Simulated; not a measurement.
# Co3W: convergence and cost

The task, for Co3W: sweep the smearing width on a coarse mesh.

Computed with an electronic-structure code (DFT PBE, scalar-relativistic, plane waves, PAW, unless a step's input says otherwise).

4 further runs of the same task are left out: 3 that didn't finish, 1 set aside as unsound or not needed. Runs told in other sessions of the task aren't counted.

## (1) The starting structure

It takes space group P6_3/mmc (No. 194, hexagonal). Conventional cell: a = 5.120 Å, b = 5.120 Å, c = 4.120 Å, α = 90.00°, β = 90.00°, γ = 120.00°. Co (site symmetry mm2) is surrounded by 4 W at 2.53 to 2.56 Å and 8 Co at 2.54 to 2.57 Å. W (site symmetry -6m2) has 12 Co at 2.53 to 2.56 Å in its first shell of neighbours.

Structure file:

```cif
data_structure
_symmetry_space_group_name_H-M 'P6_3/mmc'
_symmetry_Int_Tables_number 194
_cell_length_a 5.1200
_cell_length_b 5.1200
_cell_length_c 4.1200
_cell_angle_alpha 90.000
_cell_angle_beta 90.000
_cell_angle_gamma 120.000
_cell_volume 93.53
loop_
_atom_site_label
_atom_site_type_symbol
_atom_site_symmetry_multiplicity
_atom_site_Wyckoff_symbol
_atom_site_fract_x
_atom_site_fract_y
_atom_site_fract_z
_atom_site_occupancy
Co1 Co 6 h 0.83300 0.66600 0.25000 1
W1 W 2 c 0.33333 0.66667 0.25000 1
```

Source of the structure: the Crystallography Open Database. It is taken as it stands there.

## (2) The base run, which the others are set against

input.yaml

```yaml
crystal:
  lattice:
    - [5.1199999708, 0.0, 0.0]
    - [-2.5599999854, 4.4340500421, 0.0]
    - [0.0, 0.0, 4.12]
  atoms:
    - { symbol: Co, position: [0.833, 0.666, 0.25], spin: 0.44 }
    - { symbol: Co, position: [0.167, 0.833, 0.75], spin: 0.44 }
    - { symbol: Co, position: [0.334, 0.167, 0.25], spin: 0.44 }
    - { symbol: Co, position: [0.167, 0.334, 0.75], spin: 0.44 }
    - { symbol: Co, position: [0.833, 0.167, 0.25], spin: 0.44 }
    - { symbol: Co, position: [0.666, 0.833, 0.75], spin: 0.44 }
    - { symbol: W, position: [0.3333333333, 0.6666666667, 0.25], spin: -0.15 }
    - { symbol: W, position: [0.6666666667, 0.3333333333, 0.75], spin: -0.15 }
basis:
  ecutwfc: 420
kpoints:
  mp_grid: { grid: [12, 12, 10] }
hamiltonian:
  xc: pbe
scf:
  occupations: { method: gaussian, width: 0.1 }
output:
  forces: true
  stress: true
  eigenvalues: true
  populations: true
magnetization:
  spin_polarized: true
```


## (3) Smearing width on a coarse mesh set to Gaussian 0.01 eV

input.yaml, as its differences from that of step 2:

```diff
@@ -17,3 +17,3 @@
 kpoints:
-  mp_grid: { grid: [12, 12, 10] }
+  mp_grid: { grid: [6, 6, 5] }
 hamiltonian:
@@ -21,3 +21,3 @@
 scf:
-  occupations: { method: gaussian, width: 0.1 }
+  occupations: { method: gaussian, width: 0.01 }
 output:
```

On the command line:

```bash
$ dft run input.yaml --threads 2 --pin off --max-ram 5120MiB --backend cpu --events-out ev --progress --plain --runs-dir out
```

What it wrote:

```text
Warning: RAYON_NUM_THREADS=2 ignored (pool sized by the plan → 2); use --threads N
Engine: dft, x86_64-unknown-linux-gnu
Pseudopotentials: kind: paw
Pseudopotential: Co, paw, valence charge 17, recommended cutoff 420 eV (normal), Co.paw
Pseudopotential: W, paw, valence charge 14, recommended cutoff 420 eV (normal), W.paw
Functional definition: PBE
  parameter kappa = 0.804
  parameter beta = 0.06672455060314922
  exchange = pbe_x(kappa = kappa, mu = beta*pi^2/3)
  correlation = pbe_c(beta = beta)
Crystal: 8 atoms, lattice volume = 93.534 Å³
Basis set: ecut = 420 eV, 1843 PW (Γ), exchange–correlation on 72×72×60 points (8 copies of the dense FFT grid, shifted against one another)
Bands: 80, of which v1, the nominal top of the filled ones, is band 65 counted from 1 (64 counted from 0)
Symmetry: 24 space group operations
Space group: P63/mmc (ITA 194), of the structure as read, at distance tolerance 4.5e-5 Å
Magnetic group: BNS 194.263 (UNI 1493), of the structure as read, at distance tolerance 4.5e-5 Å
k-points: 21 of 180
Non-local potential: Co, projectors of the file, l = 0: 3, l = 1: 2, l = 2: 3, l = 3: 1
Non-local potential: W, projectors of the file, l = 0: 3, l = 1: 2, l = 2: 2, l = 3: 1
PAW form: soft (Blöchl's): semilocal exchange-correlation on the pseudo side does not see the compensation charge
PAW one-centre angular grid: Co, 590 points (default); XC on 64 Gauss nodes
PAW one-centre angular grid: W, 590 points (default); XC on 64 Gauss nodes
Initial density: superposition of atomic densities (chi_scale 0.1, normalization cell)
Starting moments: Σ|m| = 2.94 μB on 8 of 8 sites
Initial wavefunctions: pseudopotential atomic-orbital guess
Functional: x = pbe(κ = 0.804, μ = 0.2195149727645171), c = pbe(β = 0.06672455060314922)
SCF iter   1: F=—  HF=-51524.610442 eV  |F-HF|=—  |Δ(HF+E_count)|=         —  Δρ=8.80e-2 (↑8.80e-2 ↓3.92e-2)  dr2=7.92e0  dr2_m=8.16e-1  M=0.679 μB ∫|m|=1.116 μB  β_m=0.30  ethr=3.10e-3  ⟨swp⟩=4.4  Hψ=9387  notcnv=0  defer=42
Mixer restart at iter 1: flushing history
preconditioner: auto → Resta (q_TF=auto, 2.882 Å⁻¹)  ε∞=35.2  [insulator: Δε(μ)=0.025 eV  Ē_g=5.334 eV  σ=0.010 eV  W_gap=0.64  n_scr=32 (ndim 8)  ℏωp=31.2 eV  f_vac=0.000  D(μ)=8.91/eV (n_scr^D=118)  ε∞_Penn≈35.2]
spin=Collinear: Resta preconditioning applied to the charge; magnetization (m = ρ↑ − ρ↓) channel mixes plain (no charge-response kernel on spin).
SCF iter   2: F=—  HF=-51521.831834 eV  |F-HF|=—  |Δ(HF+E_count)|=         —  Δρ=3.08e-2 (↑3.08e-2 ↓2.88e-2)  dr2=1.93e0  dr2_m=3.55e-1  M=0.713 μB ∫|m|=1.193 μB  β_m=0.30  ethr=3.10e-3  ⟨swp⟩=2.0  Hψ=5333  notcnv=0  defer=328
Mixer restart at iter 2: flushing history
preconditioner: auto → Kerker (q_TF=auto, 2.882 Å⁻¹)  [metal: Δε(μ)=0.003 eV  Ē_g=5.162 eV  σ=0.010 eV  W_gap=0.16  n_scr=32 (ndim 8)  ℏωp=31.2 eV  f_vac=0.000  D(μ)=6.11/eV (n_scr^D=70)]
spin=Collinear: Kerker preconditioning applied to the charge; magnetization (m = ρ↑ − ρ↓) channel mixes plain (no charge-response kernel on spin).
SCF iter   3: F=—  HF=-51523.586310 eV  |F-HF|=—  |Δ(HF+E_count)|=    1.75e0  Δρ=2.03e-2 (↑1.68e-2 ↓2.03e-2)  dr2=1.69e0  dr2_m=1.08e-2  M=1.186 μB ∫|m|=1.793 μB  β_m=0.48  ethr=1.49e-3  ⟨swp⟩=2.0  Hψ=3673  notcnv=0  defer=328
SCF iter   4: F=—  HF=-51525.969748 eV  |F-HF|=—  |Δ(HF+E_count)|=    2.38e0  Δρ=2.76e-2 (↑2.76e-2 ↓1.49e-2)  dr2=1.23e0  dr2_m=2.51e-1  M=1.919 μB ∫|m|=2.698 μB  β_m=0.45  ethr=1.30e-3  ⟨swp⟩=2.2  Hψ=4808  notcnv=0  defer=328
SCF iter   5: F=—  HF=-51526.520765 eV  |F-HF|=—  |Δ(HF+E_count)|=   5.51e-1  Δρ=2.16e-2 (↑2.16e-2 ↓1.28e-2)  dr2=1.12e0  dr2_m=2.43e-2  M=1.925 μB ∫|m|=2.907 μB  β_m=0.28  ethr=9.43e-4  ⟨swp⟩=2.2  Hψ=4219  notcnv=0  defer=306
SCF iter   6: F=—  HF=-51527.029497 eV  |F-HF|=—  |Δ(HF+E_count)|=   5.09e-1  Δρ=8.94e-3 (↑8.94e-3 ↓5.45e-3)  dr2=1.17e-1  dr2_m=1.88e-2  M=1.977 μB ∫|m|=3.057 μB  β_m=0.55  ethr=8.58e-4  ⟨swp⟩=2.3  Hψ=4966  notcnv=0  defer=306
SCF iter   7: F=—  HF=-51527.137500 eV  |F-HF|=—  |Δ(HF+E_count)|=   1.08e-1  Δρ=1.21e-2 (↑1.21e-2 ↓8.28e-3)  dr2=1.06e-2  dr2_m=8.59e-2  M=1.833 μB ∫|m|=3.077 μB  β_m=0.54  ethr=9.02e-5  ⟨swp⟩=3.1  Hψ=6082  notcnv=0  defer=315
SCF iter   8: F=—  HF=-51527.167702 eV  |F-HF|=—  |Δ(HF+E_count)|=   3.02e-2  Δρ=6.98e-3 (↑6.98e-3 ↓1.63e-3)  dr2=3.84e-2  dr2_m=1.31e-2  M=1.833 μB ∫|m|=2.961 μB  β_m=0.63  ethr=8.19e-6  ⟨swp⟩=3.0  Hψ=6660  notcnv=0  defer=315
SCF iter   9: F=—  HF=-51527.167275 eV  |F-HF|=—  |Δ(HF+E_count)|=   4.27e-4  Δρ=5.94e-3 (↑5.94e-3 ↓4.85e-3)  dr2=1.90e-3  dr2_m=2.47e-2  M=1.833 μB ∫|m|=2.945 μB  β_m=0.81  ethr=8.19e-6  ⟨swp⟩=2.0  Hψ=4820  notcnv=0  defer=315
SCF iter  10: F=—  HF=-51527.167502 eV  |F-HF|=—  |Δ(HF+E_count)|=   2.27e-4  Δρ=3.16e-3 (↑3.16e-3 ↓2.34e-3)  dr2=6.05e-4  dr2_m=6.43e-3  M=1.833 μB ∫|m|=2.972 μB  β_m=0.91  ethr=1.46e-6  ⟨swp⟩=2.0  Hψ=5016  notcnv=0  defer=315
SCF iter  11: F=—  HF=-51527.167137 eV  |F-HF|=—  |Δ(HF+E_count)|=   3.66e-4  Δρ=1.16e-4 (↑1.15e-4 ↓1.16e-4)  dr2=4.20e-5  dr2_m=7.07e-7  M=1.833 μB ∫|m|=3.002 μB  β_m=0.95  ethr=4.65e-7  ⟨swp⟩=2.0  Hψ=4893  notcnv=0  defer=315
SCF iter  12: F=—  HF=-51527.167134 eV  |F-HF|=—  |Δ(HF+E_count)|=   2.50e-6  Δρ=8.01e-5 (↑5.46e-5 ↓8.01e-5)  dr2=2.82e-6  dr2_m=3.54e-6  M=1.833 μB ∫|m|=3.005 μB  β_m=0.98  ethr=3.23e-8  ⟨swp⟩=2.0  Hψ=4573  notcnv=0  defer=315
SCF iter  13: F=—  HF=-51527.167134 eV  |F-HF|=—  |Δ(HF+E_count)|=   1.77e-8  Δρ=1.31e-5 (↑1.31e-5 ↓8.57e-6)  dr2=3.33e-7  dr2_m=1.49e-8  M=1.833 μB ∫|m|=3.004 μB  β_m=0.99  ethr=2.17e-9  ⟨swp⟩=2.0  Hψ=4708  notcnv=0  defer=315
SCF iter  14: F=—  HF=-51527.167134 eV  |F-HF|=—  |Δ(HF+E_count)|=   7.60e-8  Δρ=4.87e-6 (↑2.26e-6 ↓4.87e-6)  dr2=2.62e-8  dr2_m=3.29e-9  M=1.833 μB ∫|m|=3.004 μB  β_m=0.99  ethr=2.56e-10  ⟨swp⟩=2.0  Hψ=4926  notcnv=0  defer=315
SCF iter  15: F=—  HF=-51527.167134 eV  |F-HF|=—  |Δ(HF+E_count)|=   1.85e-8  Δρ=4.35e-6 (↑4.35e-6 ↓3.63e-6)  dr2=5.34e-8  dr2_m=1.32e-10  M=1.833 μB ∫|m|=3.004 μB  β_m=0.99  ethr=2.01e-11  ⟨swp⟩=2.0  Hψ=4649  notcnv=0  defer=315
SCF iter  16: F=-51527.167134 eV  HF=-51527.167134 eV  |F-HF|=6.04e-8  |Δ(HF+E_count)|=   8.36e-9  Δρ=4.12e-6 (↑4.12e-6 ↓3.74e-6)  dr2=6.77e-8  dr2_m=4.79e-11  M=1.833 μB ∫|m|=3.004 μB  ethr=2.01e-11  ⟨swp⟩=8.8  Hψ=13079  notcnv=0
SCF 1 converged in 16 iterations: F = -51527.167134 eV  dr2 = 6.77e-8
SCF converged after 16 iterations
Magnetization: 1.8333 μB (65.9167 up, 64.0833 down)
Absolute magnetization: 3.0053 μB (∫|ρ↑−ρ↓|, with the PAW one-centre terms)
Spin contamination: 0.0649 ħ² per cell (⟨S²⟩ above its minimum at these occupations)
Per-site moments (μB) at R_I (Å): [(0.3983623327317518, 1.0451323825841738), (0.39836233273175126, 1.0451323825841738), (0.39836233273175087, 1.0451323825841738), (0.3983623327317515, 1.0451323825841738), (0.39836233273175115, 1.0451323825841738), (0.398362332731751, 1.0451323825841738), (-0.14038471834316865, 1.0451323825841738), (-0.14038471834316896, 1.0451323825841738)]
Free energy (F): -51527.167134 eV
Harris-Foulkes:  -51527.167134 eV  (|F-HF|=6.04e-8)
Internal energy: -51527.166915 eV  (E = F + TS)
E sigma→0 (E₀):  -51527.167025 eV
Entropy (-TS):   -0.000219 eV (-0.027 meV/atom)
Fermi energy:    20.692626 eV
--- Per-component energies (eV) ---
  E_band       = -1476.203060
  E_kinetic    = 3636.181587
  E_local      = -18583.966612  (includes V_loc(G=0)·N_el)
  E_nonlocal   = 2715.174098
  E_hartree    = 7824.543555
  E_xc         = -1492.806838
  E_vxc        = -1715.458538  (∫ρ·V_xc dr)
  E_paw        = -26211.690528  (= ΣΔE_a)
  E_vpaw       = -3177.252869  (= ΣTr[D̂ρ^β])
  E_aug_tail   = 0.000324  (compensation charges beyond the density's cutoff)
  E_ewald      = -19414.602501
  E_smearing   = -0.000219  (= −TS)
  E_closure    = 0.000000  (closes the sum)
  Σ components = -51527.167134   (vs F -51527.167134, Δ=0.00e0)
--- Forces (eV/Å), atoms counted from 1 ---
  atom   1  Co     0.00000000     0.74250781     0.00000000
  atom   2  Co    -0.64303063     0.37125391     0.00000000
  atom   3  Co    -0.64303063    -0.37125391    -0.00000000
  atom   4  Co     0.00000000    -0.74250781    -0.00000000
  atom   5  Co     0.64303063    -0.37125391    -0.00000000
  atom   6  Co     0.64303063     0.37125391     0.00000000
  atom   7  W      0.00000000    -0.00000000     0.00000000
  atom   8  W      0.00000000     0.00000000    -0.00000000
  max |Σ_I F_I| component: 2.22e-16 eV/Å
--- Stress (GPa, compression-positive) ---
       -1.191912      -0.000000       0.000000
        0.000000      -1.191912       0.000000
        0.000000       0.000000      -3.025139
  P = ⅓ Tr σ = -1.8030 GPa (-18.030 kbar)
--- Band table (eV; the first three rows and the last of 42) ---
  k-point 0 ↑: bands = ["-74.5308", "-74.5043", "-74.5043", "-74.5019", "-74.4902", "-74.4902", "-53.4580", "-53.4544", "-37.8776", "-37.8737", "-37.8699", "-37.8699", "-37.8477", "-37.8477", "-37.8333", "-37.8120", "-37.8112", "-37.8112", "-37.7478", "-37.7248", "-37.7248", "-37.6987", "-37.6936", "-37.6936", "-37.6895", "-37.6895", "-17.7290", "-17.7290", "-17.6866", "-17.6862", "-17.6862", "-17.6452", "11.4017", "15.2515", "15.7851", "15.7851", "15.8046", "15.8046", "16.0088", "16.0088", "16.2421", "16.2423", "17.1357", "18.3877", "18.4298", "18.6664", "18.6664", "18.6994", "18.6994", "18.7433", "18.7433", "18.8663", "18.8876", "18.8876", "19.0477", "19.1484", "19.1484", "19.1786", "19.1786", "19.5904", "19.5904", "19.5922", "20.5059", "20.5848", "20.6509", "20.9115", "21.7168", "21.7168", "21.9158", "21.9158", "21.9780", "21.9780", "22.7561", "22.7561", "24.4119", "24.4119", "25.1872", "25.5585", "26.0660", "26.0660"]
  k-point 1 ↑: bands = ["-74.5280", "-74.5047", "-74.5030", "-74.5030", "-74.4915", "-74.4915", "-53.4577", "-53.4547", "-37.8826", "-37.8826", "-37.8734", "-37.8716", "-37.8590", "-37.8590", "-37.8259", "-37.8059", "-37.7880", "-37.7880", "-37.7539", "-37.7236", "-37.7236", "-37.7121", "-37.6936", "-37.6936", "-37.6902", "-37.6902", "-17.7240", "-17.7240", "-17.6893", "-17.6893", "-17.6867", "-17.6533", "11.8417", "15.1973", "15.2397", "15.2397", "15.7965", "15.7965", "16.0871", "16.4372", "16.8869", "16.8869", "17.5179", "17.5512", "17.5512", "17.5642", "18.5948", "18.6586", "18.6726", "18.6726", "18.9381", "18.9381", "19.0285", "19.0285", "19.1233", "19.1233", "19.5138", "19.8062", "19.8062", "19.9281", "20.1083", "20.1083", "20.2715", "20.2980", "20.5472", "20.6399", "21.6775", "21.6775", "21.9376", "21.9376", "22.1271", "22.1271", "22.2511", "22.2511", "23.8763", "23.8763", "24.6227", "25.7561", "25.8392", "25.8392"]
  k-point 2 ↑: bands = ["-74.5208", "-74.5119", "-74.4994", "-74.4994", "-74.4950", "-74.4950", "-53.4568", "-53.4557", "-37.8903", "-37.8903", "-37.8797", "-37.8797", "-37.8716", "-37.8688", "-37.7937", "-37.7898", "-37.7700", "-37.7526", "-37.7526", "-37.7481", "-37.7295", "-37.7295", "-37.6933", "-37.6933", "-37.6919", "-37.6919", "-17.7118", "-17.7118", "-17.6985", "-17.6985", "-17.6829", "-17.6703", "13.0401", "14.4995", "15.1296", "15.1296", "15.4829", "15.4829", "16.1138", "16.5469", "17.1722", "17.2288", "17.2288", "17.4039", "17.4039", "17.6507", "18.4037", "18.5082", "18.6546", "18.6546", "18.7998", "18.7998", "19.0558", "19.5027", "19.5027", "19.5936", "19.5936", "19.6986", "19.9747", "19.9747", "20.4754", "20.4754", "20.5741", "20.6102", "20.6106", "21.4152", "21.4152", "21.4514", "21.4514", "21.7177", "22.0375", "22.0375", "22.3049", "22.3049", "23.2271", "23.6899", "23.6899", "24.4291", "24.9369", "24.9369"]
  k-point 20 ↓: bands = ["-74.0184", "-74.0152", "-74.0152", "-74.0095", "-74.0042", "-74.0042", "-53.5328", "-53.5328", "-37.4023", "-37.4023", "-37.3806", "-37.3806", "-37.3641", "-37.3524", "-37.3263", "-37.3173", "-37.2912", "-37.2912", "-37.2735", "-37.2735", "-37.2618", "-37.2618", "-37.2477", "-37.2467", "-37.1980", "-37.1980", "-17.8323", "-17.8323", "-17.8284", "-17.8101", "-17.7605", "-17.7605", "15.0269", "15.0269", "15.2969", "16.1069", "16.2614", "16.2614", "17.1516", "17.1741", "17.3871", "17.3871", "17.6606", "17.6606", "17.9500", "18.0691", "18.0691", "18.2434", "18.4905", "18.4905", "18.6221", "18.6221", "18.7158", "18.8674", "18.8674", "18.9166", "19.5874", "19.6425", "19.6425", "19.8980", "19.9513", "19.9705", "19.9705", "20.2380", "20.8820", "20.8820", "21.3631", "21.3631", "21.7741", "21.7741", "22.0142", "22.1139", "22.6760", "22.6760", "22.8013", "23.5838", "23.5838", "24.2455", "28.0627", "28.0627"]
--- Löwdin populations: 8 sites ---
  site symbol       q [e]    m [muB]
     0     Co     16.7703     0.4018
     1     Co     16.7703     0.4018
     2     Co     16.7703     0.4018
     3     Co     16.7703     0.4018
     4     Co     16.7703     0.4018
     5     Co     16.7703     0.4018
     6      W     13.9394    -0.2295
     7      W     13.9394    -0.2295
  spilling = 0.011534 (of n_electrons = 130.000000)
```

It took 55 s on 2 threads of AMD EPYC (Zen 3), shared host; peak memory 0.65 GiB.

This run gives -6440.8959 eV/atom at zero smearing, pressure -1.80 GPa, largest force 0.743 eV/Å and no gap on the mesh. Site moments in spheres: Co +0.40 (×6), W -0.14 (×2) μB; cell moment 1.83 μB.

(Part 1 of 4 ends here.)
